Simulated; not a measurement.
# Sc³⁺ in [Ar]: an all-electron calculation

Wanted: eigenvalues, radial structure and energy terms of the scandium ion Sc3+.

Method: scalar-relativistic Kohn-Sham, PBEsol, spin-polarised, spherical densities, point nucleus. Code: a radial shooting solver on a logarithmic mesh, Libxc functionals.

## 1. The system

* element: scandium (Z = 21)
* charge: +3
* electrons: 18
* configuration: [Ar]

Outer shells as boxes (Hund's rule):

Sc³⁺
```
[Ne] core
3s [↑↓]
3p [↑↓][↑↓][↑↓]
```

## 2. The calculation

Settings of this run:

```text
Z 21
configuration [Ar]
relativity scalar-relativistic
functional pbe_sol,pbe_sol
spin polarised
nucleus point
c 137.035999084
```

Run with:

```sh
python run_ks.py task.json out
```

The same process makes all the runs of this session.

What does the calculation give?

The runs gave:

```
                        quantity                   value
                    total energy      -761.51485 hartree
exchange-correlation share of it                  4.88 %
                            −T/E                  1.0076
          highest occupied level          3p, -64.511 eV
    most extended occupied level  3p up, <r> = 1.13 bohr
 radius at density 0.001 e/bohr³               2.73 bohr
    maxima of the radial density                       3
         ionisation energy, NIST        73.489 (exp.) eV
```

**Reading.** The radial density shows 3 maxima for 3 occupied principal shells. −T/E is 1.008: with relativity the kinetic term as defined here no longer equals −E. Minus the highest eigenvalue, 64.511 eV, is 88 % of the tabulated ionisation energy (73.489 eV); the potential of a semilocal functional falls off too fast, so its top eigenvalue is too shallow. 

**Sources of the measured values.**

NIST reports: ionisation energy of Sc³⁺ 73.4894 eV.

Time and hardware: the run behind this took 0.11 s of wall time on one thread (processor not recorded).
